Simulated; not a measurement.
# Molecular dynamics of Li₇Ti₂Te₆O₂₄, charge -1

Input:

```yaml
accuracy: low
crystal:
  lattice:
    - [-0.342043, 8.905787, 5.253585]
    - [4.774188, 0.0, 5.253585]
    - [5.116231, 8.905787, 0.0]
  atoms:
    - { symbol: Li, position: [0.1520335, 0.8479665, 0.1520335] }
    - { symbol: Li, position: [0.8159385, 0.1840615, 0.3159385] }
    - { symbol: Li, position: [0.59824, 0.90176, 0.09824] }
    - { symbol: Li, position: [0.414484, 0.085516, 0.414484] }
    - { symbol: Ti, position: [0.4475925, 0.5524075, 0.4475925] }
    - { symbol: Te, position: [0.0492705, 0.9507295, 0.5492705] }
    - { symbol: Te, position: [0.2895905, 0.2104095, 0.7895905] }
    - { symbol: Te, position: [0.198129, 0.301871, 0.198129] }
    - { symbol: O, position: [0.3101235, 0.8266235, 0.4390015] }
    - { symbol: O, position: [0.1513875, 0.9959775, 0.2877285] }
    - { symbol: O, position: [0.0248315, 0.1751355, 0.0338315] }
    - { symbol: O, position: [0.1043465, 0.2282805, 0.4742295] }
    - { symbol: O, position: [0.211525, 0.1034, 0.700165] }
    - { symbol: O, position: [0.8777085, 0.4338185, 0.3493045] }
    - { symbol: O, position: [0.3493045, 0.3391685, 0.8777085] }
    - { symbol: O, position: [0.700165, 0.98491, 0.211525] }
    - { symbol: O, position: [0.4742295, 0.1931435, 0.1043465] }
    - { symbol: O, position: [0.0338315, 0.7662015, 0.0248315] }
    - { symbol: O, position: [0.2877285, 0.5649065, 0.1513875] }
    - { symbol: O, position: [0.4390015, 0.4242515, 0.3101235] }
    - { symbol: Li, position: [0.6520335, 0.3479665, 0.6520335] }
    - { symbol: Li, position: [0.3159385, 0.6840615, 0.8159385] }
    - { symbol: Li, position: [0.914484, 0.585516, 0.914484] }
    - { symbol: Ti, position: [0.9475925, 0.0524075, 0.9475925] }
    - { symbol: Te, position: [0.5492705, 0.4507295, 0.0492705] }
    - { symbol: Te, position: [0.7895905, 0.7104095, 0.2895905] }
    - { symbol: Te, position: [0.698129, 0.801871, 0.698129] }
    - { symbol: O, position: [0.8101235, 0.3266235, 0.9390015] }
    - { symbol: O, position: [0.6513875, 0.4959775, 0.7877285] }
    - { symbol: O, position: [0.5248315, 0.6751355, 0.5338315] }
    - { symbol: O, position: [0.6043465, 0.7282805, 0.9742295] }
    - { symbol: O, position: [0.711525, 0.6034, 0.200165] }
    - { symbol: O, position: [0.3777085, 0.9338185, 0.8493045] }
    - { symbol: O, position: [0.8493045, 0.8391685, 0.3777085] }
    - { symbol: O, position: [0.200165, 0.48491, 0.711525] }
    - { symbol: O, position: [0.9742295, 0.6931435, 0.6043465] }
    - { symbol: O, position: [0.5338315, 0.2662015, 0.5248315] }
    - { symbol: O, position: [0.7877285, 0.0649065, 0.6513875] }
    - { symbol: O, position: [0.9390015, 0.9242515, 0.8101235] }
total_charge: -1
basis:
  ecutwfc: 420.0
kpoints:
  mp_grid: { grid: [1, 2, 1] }
hamiltonian:
  xc: pbe
scf:
  occupations: { method: fermi_dirac, width: 0.05 }
  lower_state_search: "off"
md:
  timestep: 1.5
  n_steps: 400
  ensemble: nvt_langevin
  temperature: 1500.0
  initial_velocities: maxwell_boltzmann
  seed: 57055
  friction: 0.01
```

Run as:

```bash
$ dft run input.yaml --threads 2 --pin off --max-ram 5120MiB --backend cpu --events-out ev --progress --plain --runs-dir out
```

It starts from an unrelaxed structure (largest force component 1.24 eV/Å).

Output, in part (step lines):

```
md step     0: t =     0.00 fs  T =  1461.5 K  F+E_penalty+E_count = -61925.82246680 eV  E_kin = 7.367820 eV  (12 SCF iters)
md step     1: t =     1.50 fs  T =  1494.7 K  F+E_penalty+E_count = -61925.71871498 eV  E_kin = 7.535204 eV  (10 SCF iters)
md step     2: t =     3.00 fs  T =  1491.2 K  F+E_penalty+E_count = -61925.48396121 eV  E_kin = 7.517321 eV  (11 SCF iters)
md step     3: t =     4.50 fs  T =  1413.1 K  F+E_penalty+E_count = -61925.11794180 eV  E_kin = 7.123516 eV  (11 SCF iters)
md step     4: t =     6.00 fs  T =  1248.0 K  F+E_penalty+E_count = -61924.63934152 eV  E_kin = 6.291344 eV  (11 SCF iters)
md step     5: t =     7.50 fs  T =  1153.4 K  F+E_penalty+E_count = -61924.08776094 eV  E_kin = 5.814598 eV  (8 SCF iters)
md step     6: t =     9.00 fs  T =  1010.5 K  F+E_penalty+E_count = -61923.51109287 eV  E_kin = 5.093902 eV  (8 SCF iters)
md step     7: t =    10.50 fs  T =   888.0 K  F+E_penalty+E_count = -61922.97061998 eV  E_kin = 4.476618 eV  (8 SCF iters)
[... lines left out ...]
```

The steps, from the saved trajectory:

```
time (fs)  T (K)  potential energy less start (eV)
        0   1462                             0.000
     19.5    638                             3.969
       39    769                             4.564
     58.5    821                             4.871
       78   1292                             3.834
     97.5    867                             6.027
      117   1202                             4.557
    136.5   1094                             5.132
      156   1019                             4.778
    175.5   1367                             3.242
      195   1098                             4.825
    214.5   1205                             5.470
      234   1364                             5.672
    253.5   1116                             6.328
      273   1294                             5.770
    292.5   1203                             6.817
      312   1609                             5.768
    331.5   1456                             6.758
      351   1192                             7.133
    370.5   1614                             5.593
      390   1343                             6.471
    409.5   1343                             7.361
      429   1392                             8.500
    448.5   1239                             8.026
      468   1549                             6.556
    487.5   1344                             7.118
      507   1600                             5.925
    526.5   1386                             7.716
      546   1431                             7.505
    565.5   1639                             6.674
      585   1503                             7.073
```

All steps were run. A run of 0.6 ps of so small a system gives no equilibrium averages. Limits of this set-up: coarse k mesh, no spin, though dangling bonds at a vacancy may carry it, a small cell, in which the defect meets its images, low accuracy level, charged cell in a uniform background, uncorrected.

Mean squared displacements from the first frame to the last, about the centre of mass: Li 0.98 Å², Ti 0.10 Å², Te 0.06 Å², O 0.19 Å².

Last frame:

```xyz
39
Lattice="-0.3420 8.9058 5.2536 4.7742 0.0000 5.2536 5.1162 8.9058 0.0000" Properties=species:S:1:pos:R:3
Li 5.323 2.667 5.473
Li 2.486 10.298 4.740
Li 3.778 6.188 7.793
Li 2.619 8.111 2.823
Ti 4.757 8.181 5.159
Te 7.188 5.515 4.932
Te 4.944 9.884 2.400
Te 2.555 4.114 2.382
O 5.855 6.828 5.818
O 6.055 4.221 5.871
O 0.817 0.713 0.721
O 3.329 5.729 1.385
O 4.015 8.488 1.383
O 4.253 11.561 6.911
O 5.965 11.445 3.203
O 5.575 8.341 8.669
O 1.121 5.403 3.078
O 3.576 0.935 3.677
O 3.423 4.612 4.162
O 2.744 7.442 4.404
Li 5.047 12.684 4.337
Li 7.431 10.741 5.118
Li 5.375 15.899 7.497
Ti 4.420 17.030 4.738
Te 1.952 5.721 4.893
Te 4.656 9.852 7.692
Te 7.055 12.507 7.323
O 5.202 15.488 5.446
O 6.514 12.832 5.209
O 5.625 9.737 5.828
O 7.723 14.467 6.794
O 3.648 8.313 6.796
O 8.632 11.387 6.698
O 5.960 10.858 8.633
O 5.677 8.395 3.298
O 5.941 14.039 8.537
O 3.726 9.852 3.696
O 3.443 13.199 4.078
O 7.640 16.179 9.344
```

Run time: 13 min on 2 threads of AMD EPYC 9R45 96-Core Processor (Zen 5), with other jobs on the host, peak memory 1.3 GiB.
